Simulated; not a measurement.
# C2H5BF2: single points with varied inputs, part 2 of 2

Gaussian basis; the settings change from run to run. Earlier steps stand in the parts before.

## 6. revPBE0/def2-TZVPP

Options: D3(BJ) with three-body dispersion.

Contents of in.yaml:

```yaml
crystal:
  periodic: [false, false, false]
  atoms:
    - {symbol: C, position_ang: [-1.143038, -0.282296, -0.295580]}
    - {symbol: C, position_ang: [0.379071, -0.286283, -0.348246]}
    - {symbol: B, position_ang: [1.097853, 0.612090, 0.702924]}
    - {symbol: F, position_ang: [0.441836, 1.326622, 1.602406]}
    - {symbol: F, position_ang: [2.418090, 0.701283, 0.745748]}
    - {symbol: H, position_ang: [-1.570520, -0.936461, -1.057947]}
    - {symbol: H, position_ang: [-1.507981, -0.621857, 0.676005]}
    - {symbol: H, position_ang: [-1.543754, 0.720754, -0.456264]}
    - {symbol: H, position_ang: [0.738917, 0.018956, -1.339144]}
    - {symbol: H, position_ang: [0.772626, -1.303908, -0.227004]}
basis:
  gaussian: {orbitals: def2-TZVPP}
hamiltonian: {xc: {name: revPBE0}, dispersion: d3bjatm}
```

Launch:

```bash
dft run in.yaml --threads 4 --pin off --events-out ev --progress --plain --max-ram 10444MiB
```

The log of the run:

```text
Functional definition: revPBE0
  name "revPBE0"
  cite "Zhang & Yang, Phys. Rev. Lett. 80, 890 (1998) doi:10.1103/PhysRevLett.80.890"
  cite "Adamo & Barone, J. Chem. Phys. 110, 6158 (1999) doi:10.1063/1.478522"
  cite "Perdew, Burke & Ernzerhof, Phys. Rev. Lett. 77, 3865 (1996) doi:10.1103/PhysRevLett.77.3865"
  parameter a = 0.25
  parameter kappa = 1.245
  parameter beta = 0.06672455060314922
  exchange = (1 - a)*pbe_x(kappa = kappa, mu = beta*pi^2/3) + a*exact_x
  correlation = pbe_c(beta = beta)
1136 factors; their error is unknown
mean field evaluation 1: about -8261.4989 eV, gradient 6.1e1 eV
mean field evaluation 2: about -8259.2845 eV, gradient 6.9e1 eV
mean field evaluation 4: about -8268.9462 eV, gradient 2.3e0 eV
mean field evaluation 8: about -8268.9679 eV, gradient 7.3e-2 eV
mean field evaluation 16: about -8268.9680 eV, gradient 1.9e-5 eV
mean field -8268.96795304 eV, -303.8789673663 hartree, gradient 1.9e-5 eV, S^2 0.000000; 0 other end points of the search recorded, 0 dependent functions left out
reference -8268.96799326 eV, -303.8789688443 hartree; 20, 20 occupied and 205, 205 virtual orbitals, 1136 factors
Total energy: -8269.31376387 eV, -303.8916756801 hartree
```

Wall time 1.5 s (4 threads of AMD EPYC 7B13, shared host).

## 7. r2SCAN50/def2-SVPD

Options: D3(BJ) with three-body dispersion.

in.yaml, as its differences from that of step 6:

```diff
@@ -14,3 +14,3 @@
 basis:
-  gaussian: {orbitals: def2-TZVPP}
-hamiltonian: {xc: {name: revPBE0}, dispersion: d3bjatm}
+  gaussian: {orbitals: def2-SVPD}
+hamiltonian: {xc: {name: r2SCAN50}, dispersion: d3bjatm}
```

Same command.

The log of the run, shortened:

```text
Functional definition: r2SCAN50
  name "r2SCAN50"
  cite "Bursch, Neugebauer, Ehlert & Grimme, J. Chem. Phys. 156, 134105 (2022) doi:10.1063/5.0086040"
  cite "Furness, Kaplan, Ning, Perdew & Sun, J. Phys. Chem. Lett. 11, 8208 (2020) doi:10.1021/acs.jpclett.0c02405"
  cite "Furness, Kaplan, Ning, Perdew & Sun, J. Phys. Chem. Lett. 11, 9248 (2020) doi:10.1021/acs.jpclett.0c03077"
  parent r2scan
[...]
1304 factors; their error is unknown
[...]
mean field -8257.67958066 eV, -303.4641273331 hartree, gradient 5.7e-5 eV, S^2 0.000000; 0 other end points of the search recorded, 0 dependent functions left out
reference -8257.67958949 eV, -303.4641276573 hartree; 20, 20 occupied and 126, 126 virtual orbitals, 1304 factors
Total energy: -8257.73053656 eV, -303.4659999278 hartree
```

It took 1.8 s on 4 threads of AMD EPYC 7B13, shared host.

## 8. B97M-V/pcseg-2

This run has charge -1, multiplicity 2, coordinates scaled by 1.12, density fitting with def2-universal-jkfit, relativity set to none, the search for lower states set to full.

Contents of in.yaml:

```yaml
crystal:
  periodic: [false, false, false]
  atoms:
    - {symbol: C, position_ang: [-1.280203, -0.316172, -0.331050]}
    - {symbol: C, position_ang: [0.424559, -0.320637, -0.390036]}
    - {symbol: B, position_ang: [1.229595, 0.685541, 0.787275]}
    - {symbol: F, position_ang: [0.494856, 1.485817, 1.794695]}
    - {symbol: F, position_ang: [2.708261, 0.785437, 0.835238]}
    - {symbol: H, position_ang: [-1.758983, -1.048836, -1.184900]}
    - {symbol: H, position_ang: [-1.688939, -0.696480, 0.757126]}
    - {symbol: H, position_ang: [-1.729004, 0.807244, -0.511015]}
    - {symbol: H, position_ang: [0.827587, 0.021231, -1.499842]}
    - {symbol: H, position_ang: [0.865341, -1.460377, -0.254244]}
basis:
  gaussian: {orbitals: pcseg-2, fitting: {mean_field: def2-universal-jkfit}}
total_charge: -1
magnetization: {spin_polarized: true, initial_magnetization: 1}
hamiltonian: {xc: {name: B97M-V}, pseudopotentials: {relativity: none}}
scf: {lower_state_search: full}
output: {forces: true}
```

Launched as before.

The log of the run, shortened:

```text
Functional definition: B97M-V
  name "B97M-V"
  cite "Mardirossian & Head-Gordon, J. Chem. Phys. 142, 074111 (2015) doi:10.1063/1.4907719"
  cite "Becke, J. Chem. Phys. 107, 8554 (1997) doi:10.1063/1.475007"
  cite "Vydrov & Van Voorhis, J. Chem. Phys. 133, 244103 (2010) doi:10.1063/1.3521275"
  # Of w^i u^j: cxij and so on, Table III.
[...]
  gx(w, u) = cx00 + cx01*u + cx02*u^2 + (cx10 + cx11*u)*w
  gss(w, u) = css00 + css02*u^2 + css10*w + (css32*w^3 + css42*w^4)*u^2
  gos(w, u) = cos00 + cos01*u + cos03*u^3 + cos10*w + cos32*w^3*u^2
[...]
      + integral(e_c_pw_mod_opposite_spin*gos(b97_w_opposite, b97_u_opposite)) + vv10(b, c)
469 factors; integrals over basis functions are off by at most 1.2e0 eV
[...]
mean field -8267.01209955 eV, -303.8070910766 hartree, gradient 2.4e-5 eV, S^2 0.754756; 10 other end points of the search recorded, 0 dependent functions left out
[...]
Atom 0 at    -1.280203    -0.316172    -0.331050 Å, force     0.027274     0.071322     0.033935 eV/Å
Atom 1 at     0.424559    -0.320637    -0.390036 Å, force     0.818098     0.320863     0.104852 eV/Å
Atom 2 at     1.229595     0.685541     0.787275 Å, force    -0.600923     1.157430    -1.050899 eV/Å
Atom 3 at     0.494856     1.485817     1.794695 Å, force     1.716296    -1.989129    -1.480490 eV/Å
Atom 4 at     2.708261     0.785437     0.835238 Å, force    -2.950015    -0.341454     0.171216 eV/Å
Atom 5 at    -1.758983    -1.048836    -1.184900 Å, force     1.207510     1.619351     2.041428 eV/Å
Atom 6 at    -1.688939    -0.696480     0.757126 Å, force     1.104148     0.889387    -2.709989 eV/Å
Atom 7 at    -1.729004     0.807244    -0.511015 Å, force     1.266362    -2.637855     0.438167 eV/Å
Atom 8 at     0.827587     0.021231    -1.499842 Å, force    -1.162878    -0.997812     2.923843 eV/Å
Atom 9 at     0.865341    -1.460377    -0.254244 Å, force    -1.425872     1.907897    -0.472062 eV/Å
Dipole moment:     0.199670    -0.004619     0.141828 e Å
```

It took 24 s on 4 threads of AMD EPYC 7B13, shared host; peak memory 0.56 GiB.

Largest force 3.301 eV/Å, ⟨S²⟩ 0.755.

## 9. wB97X/aug-cc-pVDZ

Contents of in.yaml:

```yaml
crystal:
  periodic: [false, false, false]
  atoms:
    - {symbol: C, position_ang: [-1.143038, -0.282296, -0.295580]}
    - {symbol: C, position_ang: [0.379071, -0.286283, -0.348246]}
    - {symbol: B, position_ang: [1.097853, 0.612090, 0.702924]}
    - {symbol: F, position_ang: [0.441836, 1.326622, 1.602406]}
    - {symbol: F, position_ang: [2.418090, 0.701283, 0.745748]}
    - {symbol: H, position_ang: [-1.570520, -0.936461, -1.057947]}
    - {symbol: H, position_ang: [-1.507981, -0.621857, 0.676005]}
    - {symbol: H, position_ang: [-1.543754, 0.720754, -0.456264]}
    - {symbol: H, position_ang: [0.738917, 0.018956, -1.339144]}
    - {symbol: H, position_ang: [0.772626, -1.303908, -0.227004]}
basis:
  gaussian: {orbitals: aug-cc-pVDZ}
hamiltonian: {xc: {name: wB97X}}
```

Launched as before.

The log of the run, shortened:

```text
Functional definition: wB97X
  name "wB97X"
  cite "Chai & Head-Gordon, J. Chem. Phys. 128, 084106 (2008) doi:10.1063/1.2834918"
  cite "Becke, J. Chem. Phys. 107, 8554 (1997) doi:10.1063/1.475007"
[...]
  # The coefficients of nought are those of the uniform gas.
[...]
      + exact_x_lr(omega)
[...]
      + integral(e_c_pw_opposite_spin*poly(b97_u_opposite, 1, cos1, cos2, cos3, cos4))
1355 factors; their error is unknown
631 factors; integrals over basis functions are off by at most 3.2e-6 eV
[...]
mean field -8268.22240698 eV, -303.8515690540 hartree, gradient 7.9e-5 eV, S^2 0.000000; 0 other end points of the search recorded, 0 dependent functions left out
reference -8268.22235289 eV, -303.8515670662 hartree; 20, 20 occupied and 140, 140 virtual orbitals, 1355 factors
Total energy: -8268.22235289 eV, -303.8515670662 hartree
```

Run time: 3.5 s. Hardware: 4 threads of AMD EPYC 7B13, shared host.

## 10. BHLYP/cc-pVDZ

Options: unrestricted orbitals, coordinates scaled by 0.92, finite nuclei, D3(BJ) with three-body dispersion, the search for lower states set to off.

Contents of in.yaml:

```yaml
crystal:
  periodic: [false, false, false]
  atoms:
    - {symbol: C, position_ang: [-1.051595, -0.259713, -0.271934]}
    - {symbol: C, position_ang: [0.348745, -0.263380, -0.320387]}
    - {symbol: B, position_ang: [1.010024, 0.563123, 0.646690]}
    - {symbol: F, position_ang: [0.406489, 1.220493, 1.474214]}
    - {symbol: F, position_ang: [2.224643, 0.645180, 0.686088]}
    - {symbol: H, position_ang: [-1.444879, -0.861544, -0.973311]}
    - {symbol: H, position_ang: [-1.387342, -0.572108, 0.621925]}
    - {symbol: H, position_ang: [-1.420254, 0.663093, -0.419762]}
    - {symbol: H, position_ang: [0.679804, 0.017440, -1.232013]}
    - {symbol: H, position_ang: [0.710816, -1.199595, -0.208843]}
basis:
  gaussian: {orbitals: cc-pVDZ, nuclear_model: gaussian}
magnetization: {spin_polarized: true, initial_magnetization: 0}
hamiltonian: {xc: {name: BHLYP}, dispersion: d3bjatm}
scf: {lower_state_search: off}
```

Launched as before.

The log of the run, shortened:

```text
Functional definition: BHLYP
  name "BHLYP"
  cite "Becke, J. Chem. Phys. 98, 1372 (1993) doi:10.1063/1.464304"
  cite "Becke, Phys. Rev. A 38, 3098 (1988) doi:10.1103/PhysRevA.38.3098"
  cite "Lee, Yang & Parr, Phys. Rev. B 37, 785 (1988) doi:10.1103/PhysRevB.37.785"
[...]
863 factors; integrals over basis functions are off by at most 7.3e-4 eV
[...]
mean field -8263.82721641 eV, -303.6900487796 hartree, gradient 8.6e-7 eV, S^2 0.000000; 0 other end points of the search recorded, 0 dependent functions left out
reference -8263.82735618 eV, -303.6900539161 hartree; 20, 20 occupied and 75, 75 virtual orbitals, 863 factors
Total energy: -8264.03661441 eV, -303.6977440144 hartree
Checks for a lower state left out: stability, starts, cluster_reference, orbital_swaps, neighbouring_geometries, increment
```

Run time: 0.8 s. Hardware: 4 threads of AMD EPYC 7B13, shared host.

⟨S²⟩ 0.000.

## 11. All runs side by side

```
              level  charge  multiplicity               geometry  functions  energy (eV)   time
    wB97M-V/pcseg-2       0             1                relaxed        220    -8269.781  4.4 s
   wPBEh/def2-mTZVP       0             1  relaxed, point charge        110    -8264.788  3.7 s
B2GP-PLYP/def2-TZVP       0             3                relaxed        185    -8263.194   14 s
r2SCAN50/def2-mTZVP       0             1                relaxed        110    -8266.722  1.5 s
 revPBE0/def2-TZVPP       0             1                relaxed        225    -8269.314  1.5 s
 r2SCAN50/def2-SVPD       0             1                relaxed        146    -8257.731  1.8 s
     B97M-V/pcseg-2      -1             2                 scaled        220    -8267.012   24 s
  wB97X/aug-cc-pVDZ       0             1                relaxed        160    -8268.222  3.5 s
      BHLYP/cc-pVDZ       0             1                 scaled         95    -8264.037  0.8 s
```

## 12. Summary of results

What follows sums up all 2 parts.

| quantity | value |
| --- | --- |
| runs | 9 |
| quickest | BHLYP/cc-pVDZ, 0.8 s |
| slowest | B97M-V/pcseg-2, 24 s |
| spread of total energies, same state and geometry | 12.1 eV |
| dipole, same state and geometry | 1.69 to 1.82 D |

In words: B97M-V/pcseg-2 took 30 times as long as BHLYP/cc-pVDZ. The jobs differ in tasks and options as well as level. The totals spread over 12 eV; they can't be compared across methods or bases. At the PBE0-D4/def2-TZVP geometry and in the same state, the sound runs without point charges leave forces up to 0.63 eV/Å (r2SCAN50/def2-mTZVP).
